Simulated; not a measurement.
# YSe: trial inputs, part 2 of 2

The task: vary one input for YSe at random, run each variation, and where one fails, undo its changes one group at a time.

DFT PBE, scalar-relativistic, plane waves, PAW for the reference; the trials change it, as their inputs show.

These settings were drawn at random to show what each does; none of the numbers is a converged property of the crystal.

The input of step 2, to which the differences refer:

```yaml
crystal:
  lattice:
    - [0.0, 2.875, 2.875]
    - [2.875, 0.0, 2.875]
    - [2.875, 2.875, 0.0]
  atoms:
    - { symbol: "Y", position: [0.0, 0.0, 0.0] }
    - { symbol: Se, position: [0.5, 0.5, 0.5] }
basis:
  ecutwfc: 420
kpoints:
  mp_grid: { grid: [4, 4, 4] }
hamiltonian:
  xc: pbe
scf:
  occupations: { method: gaussian, width: 0.1 }
output:
  forces: true
  stress: true
  eigenvalues: true
```

**6. Trial 4**

Changes to input.yaml since step 2:

```diff
@@ -15,3 +15,9 @@
 scf:
-  occupations: { method: gaussian, width: 0.1 }
+  occupations: { method: tetrahedron_uncorrected }
+  mixing:
+    algorithm: broyden
+    preconditioner: ldos
+    globalisation: backtrack
+  initial_density: { chi_scale: 0, normalization: atom }
+  max_iter: 65
 output:
```

Started as:

```bash
$ dft run input.yaml --threads 1 --pin off --max-ram 1331MiB --backend cpu --events-out ev --progress --plain --runs-dir out
```

Output:

```text
Error: inconsistent input (scf.mixing.preconditioner, scf.occupations.method): ldos needs the smeared local DOS at the Fermi level to build its model. With no smearing kernel (method: fixed, a smearing width below the step floor, tetrahedron integration, or explicit occupations) the LDOS field is never tabulated. Use a smearing scheme with a finite width, or preconditioner: auto
```

Run time: 0.02 s. Hardware: 1 thread, shared host; peak memory 0.05 GiB.

The program refuses the input.

**7. Trial 4, with the mixing set back**

Changes to input.yaml since step 6:

```diff
@@ -16,7 +16,2 @@
   occupations: { method: tetrahedron_uncorrected }
-  mixing:
-    algorithm: broyden
-    preconditioner: ldos
-    globalisation: backtrack
-  initial_density: { chi_scale: 0, normalization: atom }
   max_iter: 65
```

Started as:

```bash
$ dft run input.yaml --threads 1 --pin off --max-ram 1331MiB --backend cpu --events-out ev --progress --plain --runs-dir out
```

Output (excerpt; [...] marks lines left out):

```text
Warning: RAYON_NUM_THREADS=1 ignored (pool sized by the plan → 1); use --threads N
band count auto-derived: 19 (N_el = 27.0; filled up to band 14; 18 by the electrons, moments and atoms)
[...]
Pseudopotentials: kind: paw
Pseudopotential: Y, paw, valence charge 11, recommended cutoff 420 eV (normal), Y.paw
Pseudopotential: Se, paw, valence charge 16, recommended cutoff 420 eV (normal), Se.paw
Functional definition: PBE
[...]
Crystal: 2 atoms, lattice volume = 47.527 Å³
Basis set: ecut = 420 eV, 941 PW (Γ), exchange–correlation on 60×60×60 points (8 copies of the dense FFT grid, shifted against one another)
Bands: 19, of which v1, the nominal top of the filled ones, is band 14 counted from 1 (13 counted from 0)
Symmetry: 48 space group operations
Space group: Fm-3m (ITA 225), of the structure as read, at distance tolerance 3.6e-5 Å
k-points: 8 of 64
[...]
SCF iter   6: F=-9321.014591 eV  HF=-9321.014591 eV  |F-HF|=5.12e-8  |Δ(HF+E_count)|=   1.79e-7  Δρ=1.03e-5  dr2=6.96e-8  ethr=3.70e-10  ⟨swp⟩=3.2  Hψ=555  notcnv=0
[...]
SCF converged after 6 iterations
Free energy (F): -9321.014591 eV
[...]
E sigma→0 (E₀):  -9321.014591 eV
Entropy (-TS):   -0.012493 eV (-6.246 meV/atom)
Fermi energy:    12.831841 eV
[...]
--- Forces (eV/Å), atoms counted from 1 ---
  atom   1  Y     -0.00000000     0.00000000    -0.00000000
  atom   2  Se     0.00000000    -0.00000000    -0.00000000
[...]
--- Stress (GPa, compression-positive) ---
        2.327086      -0.000000      -0.000000
       -0.000000       2.327086       0.000000
       -0.000000      -0.000000       2.327086
  P = ⅓ Tr σ = 2.3271 GPa (23.271 kbar)
--- Band table (eV; the first three rows and the last of 8) ---
  k-point 0: bands = ["-36.2844", "-36.2844", "-36.2734", "-36.2734", "-36.2734", "-30.9326", "-10.9039", "-10.9039", "-10.9039", "-2.4156", "9.6950", "9.6950", "9.6950", "12.5390", "12.5390", "12.5390", "13.3036", "13.3036", "13.4160"]
[...]
```

Wall time 1.9 s (1 thread of an x86-64 CPU, shared host); peak memory 0.31 GiB.

The run converges in 6 SCF iterations on 8 irreducible k-points: energy 150 meV per atom above the reference, pressure 2.33 GPa, no gap on the mesh.

**8. Trial 5**

Changes to input.yaml since step 2:

```diff
@@ -6,4 +6,4 @@
   atoms:
-    - { symbol: "Y", position: [0.0, 0.0, 0.0] }
-    - { symbol: Se, position: [0.5, 0.5, 0.5] }
+    - { symbol: "Y", position: [0.741, 0.383, 0.392] }
+    - { symbol: Se, position: [1.241, 0.883, 0.892] }
 basis:
```

Started as:

```bash
$ dft run input.yaml --threads 1 --pin off --max-ram 1331MiB --backend cpu --events-out ev --progress --plain --runs-dir out
```

Output (excerpt; [...] marks lines left out):

```text
Warning: RAYON_NUM_THREADS=1 ignored (pool sized by the plan → 1); use --threads N
[...]
Pseudopotentials: kind: paw
Pseudopotential: Y, paw, valence charge 11, recommended cutoff 420 eV (normal), Y.paw
Pseudopotential: Se, paw, valence charge 16, recommended cutoff 420 eV (normal), Se.paw
Functional definition: PBE
[...]
Crystal: 2 atoms, lattice volume = 47.527 Å³
Basis set: ecut = 420 eV, 941 PW (Γ), exchange–correlation on 60×60×60 points (8 copies of the dense FFT grid, shifted against one another)
Bands: 18, of which v1, the nominal top of the filled ones, is band 14 counted from 1 (13 counted from 0)
Symmetry: 48 space group operations
Space group: Fm-3m (ITA 225), of the structure as read, at distance tolerance 3.6e-5 Å
k-points: 8 of 64
[...]
SCF iter   1: F=—  HF=-9321.319579 eV  |F-HF|=—  |Δ(HF+E_count)|=         —  Δρ=9.23e-4  dr2=5.39e-4  ethr=1.77e-3  ⟨swp⟩=5.8  Hψ=654  notcnv=0
[...]
SCF iter   6: F=-9321.318772 eV  HF=-9321.318772 eV  |F-HF|=1.42e-10  |Δ(HF+E_count)|=   2.02e-8  Δρ=7.38e-7  dr2=1.33e-10  ethr=8.08e-11  ⟨swp⟩=2.9  Hψ=468  notcnv=0
[...]
SCF converged after 6 iterations
Free energy (F): -9321.318772 eV
[...]
E sigma→0 (E₀):  -9321.314902 eV
Entropy (-TS):   -0.007739 eV (-3.869 meV/atom)
Fermi energy:    12.450784 eV
[...]
--- Forces (eV/Å), atoms counted from 1 ---
  atom   1  Y     -0.00000000    -0.00000000     0.00000000
  atom   2  Se     0.00000000    -0.00000000     0.00000000
[...]
--- Stress (GPa, compression-positive) ---
        0.884498      -0.000000       0.000000
       -0.000000       0.884498      -0.000000
       -0.000000       0.000000       0.884498
  P = ⅓ Tr σ = 0.8845 GPa (8.845 kbar)
--- Band table (eV; the first three rows and the last of 8) ---
  k-point 0: bands = ["-36.2977", "-36.2977", "-36.2867", "-36.2867", "-36.2867", "-30.9788", "-10.9447", "-10.9447", "-10.9447", "-2.4175", "9.6937", "9.6937", "9.6937", "12.5269", "12.5269", "12.5269", "13.2850", "13.2850"]
[...]
```

Wall time 1.8 s (1 thread of an x86-64 CPU, shared host); peak memory 0.31 GiB.

The run converges in 6 SCF iterations on 8 irreducible k-points: the reference's energy to 0.01 meV per atom, pressure 0.88 GPa, no gap on the mesh.

**9. Trial 6**

Changes to input.yaml since step 2:

```diff
@@ -14,4 +14,6 @@
   xc: pbe
+  dispersion: rvv10
 scf:
   occupations: { method: gaussian, width: 0.1 }
+  max_iter: 85
 output:
```

Started as:

```bash
$ dft run input.yaml --threads 1 --pin off --max-ram 1331MiB --backend cpu --events-out ev --progress --plain --runs-dir out
```

Output:

```text
Error: inconsistent input (hamiltonian.dispersion, hamiltonian.xc): `dispersion: rvv10` has no transferable b for PBE exchange — Sabatini et al. (2013) fitted b=6.3 to rPW86, and the PBE refits of Peng & Perdew (2017) are task-dependent (b=6.6 S22 / b=10.0 layered). Use `xc: {exchange: rpw86, correlation: pbe}` for the original rVV10 or `xc: r2scan` for the r²SCAN+rVV10 pairing
```

Run time: 0.03 s. Hardware: 1 thread, shared host; peak memory 0.05 GiB.

The program refuses the input.

With the dispersion correction set back no drawn change is left, and the reference run shows that this converges.

**10. Trial 7**

Input file input.yaml:

```yaml
crystal:
  lattice:
    - [0.0, 2.875, 2.875]
    - [2.875, 0.0, 2.875]
    - [2.875, 2.875, 0.0]
  atoms:
    - { symbol: "Y", position: [0.0, 0.0, 0.0], spin: 0.1 }
    - { symbol: Se, position: [0.5, 0.5, 0.5] }
basis:
  ecutwfc: 420
  precision: f64
kpoints:
  mp_grid: { grid: [2, 2, 2], shift: [0, 0, 0.5] }
hamiltonian:
  xc: pbe
scf:
  occupations: { method: gaussian, width: 0.1 }
  lower_state_search: "off"
output:
  forces: true
  stress: false
  eigenvalues: true
  populations: true
magnetization:
  spin_polarized: true
  magnetic_field: 300
```

Started as:

```bash
$ dft run input.yaml --threads 1 --pin off --max-ram 1331MiB --backend cpu --events-out ev --progress --plain --runs-dir out
```

Output (excerpt; [...] marks lines left out):

```text
Warning: crystal.symmetry: narrowed to the stabiliser of the k-point mesh — unitary ops 48 → 12; excluded 36 operations that carry a point of the 2×2×2 mesh (shift [0, 0, 0.5]) off the mesh (the run samples exactly the mesh kpoints.mp_grid names, as under crystal.symmetry.detect: false, [...]
Warning: RAYON_NUM_THREADS=1 ignored (pool sized by the plan → 1); use --threads N
[...]
Pseudopotentials: kind: paw
Pseudopotential: Y, paw, valence charge 11, recommended cutoff 420 eV (normal), Y.paw
Pseudopotential: Se, paw, valence charge 16, recommended cutoff 420 eV (normal), Se.paw
Functional definition: PBE
[...]
Crystal: 2 atoms, lattice volume = 47.527 Å³
Basis set: ecut = 420 eV, 941 PW (Γ), exchange–correlation on 60×60×60 points (8 copies of the dense FFT grid, shifted against one another)
Bands: 18, of which v1, the nominal top of the filled ones, is band 14 counted from 1 (13 counted from 0)
Symmetry: 12 space group operations
k-points: 2 of 8
[...]
Starting moments: Σ|m| = 0.1 μB on 1 of 2 sites
[...]
SCF converged after 14 iterations
Magnetization: 0.5055 μB (13.7527 up, 13.2473 down)
Absolute magnetization: 0.5106 μB (∫|ρ↑−ρ↓|, with the PAW one-centre terms)
Spin contamination: 0.0011 ħ² per cell (⟨S²⟩ above its minimum at these occupations)
Per-site moments (μB) at R_I (Å): [(0.17072222862078107, 1.1859375), (0.03688647995292927, 1.1859375)]
Free energy (F): -9321.213766 eV
[...]
E sigma→0 (E₀):  -9321.203913 eV
Entropy (-TS):   -0.019708 eV (-9.854 meV/atom)
Fermi energy:    12.569495 eV
[...]
--- Forces (eV/Å), atoms counted from 1 ---
  atom   1  Y     -0.00000000    -0.00000000     0.00000000
  atom   2  Se     0.00000000     0.00000000     0.00000000
[...]
--- Band table (eV) ---
  k-point 0 ↑: bands = ["-36.3228", "-36.3228", "-36.3173", "-36.3098", "-36.3098", "-30.9726", "-11.0841", "-10.9904", "-10.9904", "-1.9859", "7.2566", "8.5175", "8.5175", "12.7316", "13.3330", "13.3330", "15.4424", "15.4424"]
[...]
--- Löwdin populations: 2 sites ---
  site symbol       q [e]    m [muB]
     0      Y     10.6679     0.4527
     1     Se     16.2517     0.0246
  spilling = 0.002976 (of n_electrons = 27.000000)
```

Wall time 2.5 s (1 thread of an x86-64 CPU, shared host); peak memory 0.3 GiB.

The run converges in 14 SCF iterations on 2 irreducible k-points: no gap on the mesh, cell moment 0.51 μB. It warns that the state wasn't tested for a lower one; that the mesh lowers the symmetry.

**11. Summary of the trials**

This closing draws on all 2 parts.

| trial | keys drawn | first outcome | set back | last run, energy against the reference (per atom) | its CPU time |
| --- | --- | --- | --- | --- | --- |
| 1 | the SCF limits, the occupations | converged | none | -0.17 meV | 1.7 s |
| 2 | the structure, the occupations, the spin settings | converged | none | 2.77 eV | 3.9 s |
| 3 | the Hubbard term, the dispersion correction, the density cutoff | converged | none | n/a | 3.2 s |
| 4 | the mixing, the occupations | refused | the mixing | 150 meV | 1.8 s |
| 5 | the structure | converged | none | 0.00 meV | 1.8 s |
| 6 | the dispersion correction | refused | the dispersion correction | n/a | under 0.1 s |
| 7 | the k-points, the outputs asked, the spin settings, the grid and accuracy keys | converged | none | n/a | 2.4 s |

Of the 7 drawn inputs in this table 5 converged at once. Energies (at zero smearing) are compared only where functional, U, dispersion, potentials, charge, fields and number of atoms are the reference's. These settings were drawn at random to show what each does; none of the numbers is a converged property of the crystal.
